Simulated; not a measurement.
A first try at a convergence test of the plane-wave cutoff of YS2, space group Fd-3m, using the DFT code, driven from Python.

`ys2.xyz`
```text
6
Lattice="0.0 3.914717 3.914717 3.914717 0.0 3.914717 3.914717 3.914717 0.0" Properties=species:S:1:pos:R:3 pbc="T T T"
Y     0.00000000    0.00000000    0.00000000
Y     1.95735850    1.95735850    1.95735850
S     4.89339625    4.89339625    4.89339625
S     4.89339625    2.93603775    2.93603775
S     2.93603775    4.89339625    2.93603775
S     2.93603775    2.93603775    4.89339625
```

`ys2_ecut.py`:
```python
"""Convergence of YS2 with the plane-wave cutoff."""

import warnings

import dft
from tabulate import tabulate

warnings.simplefilter("ignore", dft.DeckWarning)

cell = dft.Crystal.from_extxyz("ys2.xyz")

model = (
    cell.calculation()
    .functional("pbe")
    .kpoints(4, 4, 4)
    .occupations("Fixed")
    .scf(tolerance=1e-09)
    .band_table()
)

rows = []
for value in [300, 400, 500, 600, 700]:
    summary = model.basis(value).run(threads=1).report
    rows.append((value, summary["free_energy_ev"] / len(summary["lattice"]["sites"]), summary["n_iterations"], summary["gap_by_band_count_ev"], summary["n_pw"]))

print(tabulate(rows, headers=["cutoff (eV)", "F/atom (eV)", "iterations", "gap by band count (eV)", "plane waves"], floatfmt=".4f", tablefmt="grid"))

# the last row is the reference
for row in rows[:-1]:
    shift = 1000 * (row[1] - rows[-1][1])
    print(f"{row[0]}: {shift:+.2f} meV/atom" + ("  (within 2 meV)" if abs(shift) < 2 else ""))
```

Running `python ys2_ecut.py` prints:
```text
RunWarning: iter 1: σ=0 fill of 23 bands saw a band overlap (occupied 11.3277 eV > unoccupied 10.5830 eV) — on an unconverged iterate often a transient of an unconverged empty band; one that stands at the close is told there (band_overlap_at_count); if the run fails to converge, the spectrum is likely genuinely [...]
RunWarning: a fill by count may have filled part of one level: at k-index 6 the highest filled band, 10.890827 eV, and the lowest empty band, 10.890827 eV, stand 2.096e-13 eV apart, within the solve's uncertainty, 3.162e-5 eV. If they are one level, whatever splits it, however little, can move the result. A smearing [...]
RunWarning: the bands overlap at the fill by count (23 filled at each k-point of a channel): the highest filled level, 11.294323 eV at k-index 0, stands 0.6977 eV over the lowest empty one, 10.596612 eV at k-index 7, so that a fill of the lowest levels lies lower and no gap is reported. A metal, or a carrier in a [...]
+---------------+---------------+--------------+--------------------------+---------------+
|   cutoff (eV) |   F/atom (eV) |   iterations |   gap by band count (eV) |   plane waves |
+===============+===============+==============+==========================+===============+
|           300 |    -1884.3114 |            8 |                  -0.6977 |          1411 |
+---------------+---------------+--------------+--------------------------+---------------+
|           400 |    -1884.3224 |            8 |                  -0.6984 |          2133 |
+---------------+---------------+--------------+--------------------------+---------------+
|           500 |    -1884.3226 |            8 |                  -0.6984 |          3071 |
+---------------+---------------+--------------+--------------------------+---------------+
|           600 |    -1884.3226 |            8 |                  -0.6984 |          4015 |
+---------------+---------------+--------------+--------------------------+---------------+
|           700 |    -1884.3227 |            8 |                  -0.6984 |          5029 |
+---------------+---------------+--------------+--------------------------+---------------+
300: +11.22 meV/atom
400: +0.28 meV/atom  (within 2 meV)
500: +0.09 meV/atom  (within 2 meV)
600: +0.02 meV/atom  (within 2 meV)
```
(Warnings from the package without file and line, shortened, repeats left out.)

The script ran to its end, but the result can't be trusted. Why?

The fault: fixed occupations, though the bands overlap at this level of theory. Mended:

```diff
--- before
+++ after
@@ -15,5 +15,4 @@
     .kpoints(4, 4, 4)
-    .occupations("Fixed")
+    .occupations("fermi_dirac", width=0.1)
     .scf(tolerance=1e-09)
-    .band_table()
 )
@@ -23,5 +22,5 @@
     summary = model.basis(value).run(threads=1).report
-    rows.append((value, summary["free_energy_ev"] / len(summary["lattice"]["sites"]), summary["n_iterations"], summary["gap_by_band_count_ev"], summary["n_pw"]))
+    rows.append((value, summary["free_energy_ev"] / len(summary["lattice"]["sites"]), summary["n_iterations"], summary["n_pw"]))
 
-print(tabulate(rows, headers=["cutoff (eV)", "F/atom (eV)", "iterations", "gap by band count (eV)", "plane waves"], floatfmt=".4f", tablefmt="grid"))
+print(tabulate(rows, headers=["cutoff (eV)", "F/atom (eV)", "iterations", "plane waves"], floatfmt=".4f", tablefmt="grid"))
```

With that change:

```console
$ python ys2_ecut.py
+---------------+---------------+--------------+---------------+
|   cutoff (eV) |   F/atom (eV) |   iterations |   plane waves |
+===============+===============+==============+===============+
|           300 |    -1884.3588 |            7 |          1411 |
+---------------+---------------+--------------+---------------+
|           400 |    -1884.3699 |            7 |          2133 |
+---------------+---------------+--------------+---------------+
|           500 |    -1884.3701 |            7 |          3071 |
+---------------+---------------+--------------+---------------+
|           600 |    -1884.3702 |            7 |          4015 |
+---------------+---------------+--------------+---------------+
|           700 |    -1884.3702 |            7 |          5029 |
+---------------+---------------+--------------+---------------+
300: +11.38 meV/atom
400: +0.29 meV/atom  (within 2 meV)
500: +0.09 meV/atom  (within 2 meV)
600: +0.02 meV/atom  (within 2 meV)
```

Notes:
- The run is spin-unpolarised.
- For a metal this k-point mesh is coarse: on a finer one energies can move by several to tens of meV an atom and pressures by half a GPa or more, differences at one mesh by less.
- This cell is a computed structure, which may not be the phase found in nature.
- Shifts are counted from the last row, which is itself no proven limit.
- The script silences the warnings on its input, which a real study should read.
- Hardware and time: 15 s on 1 thread of Arm Neoverse N1 (shared host), peak memory 0.48 GiB.

(Lines on the test bed's own set-up are left out of the output.)
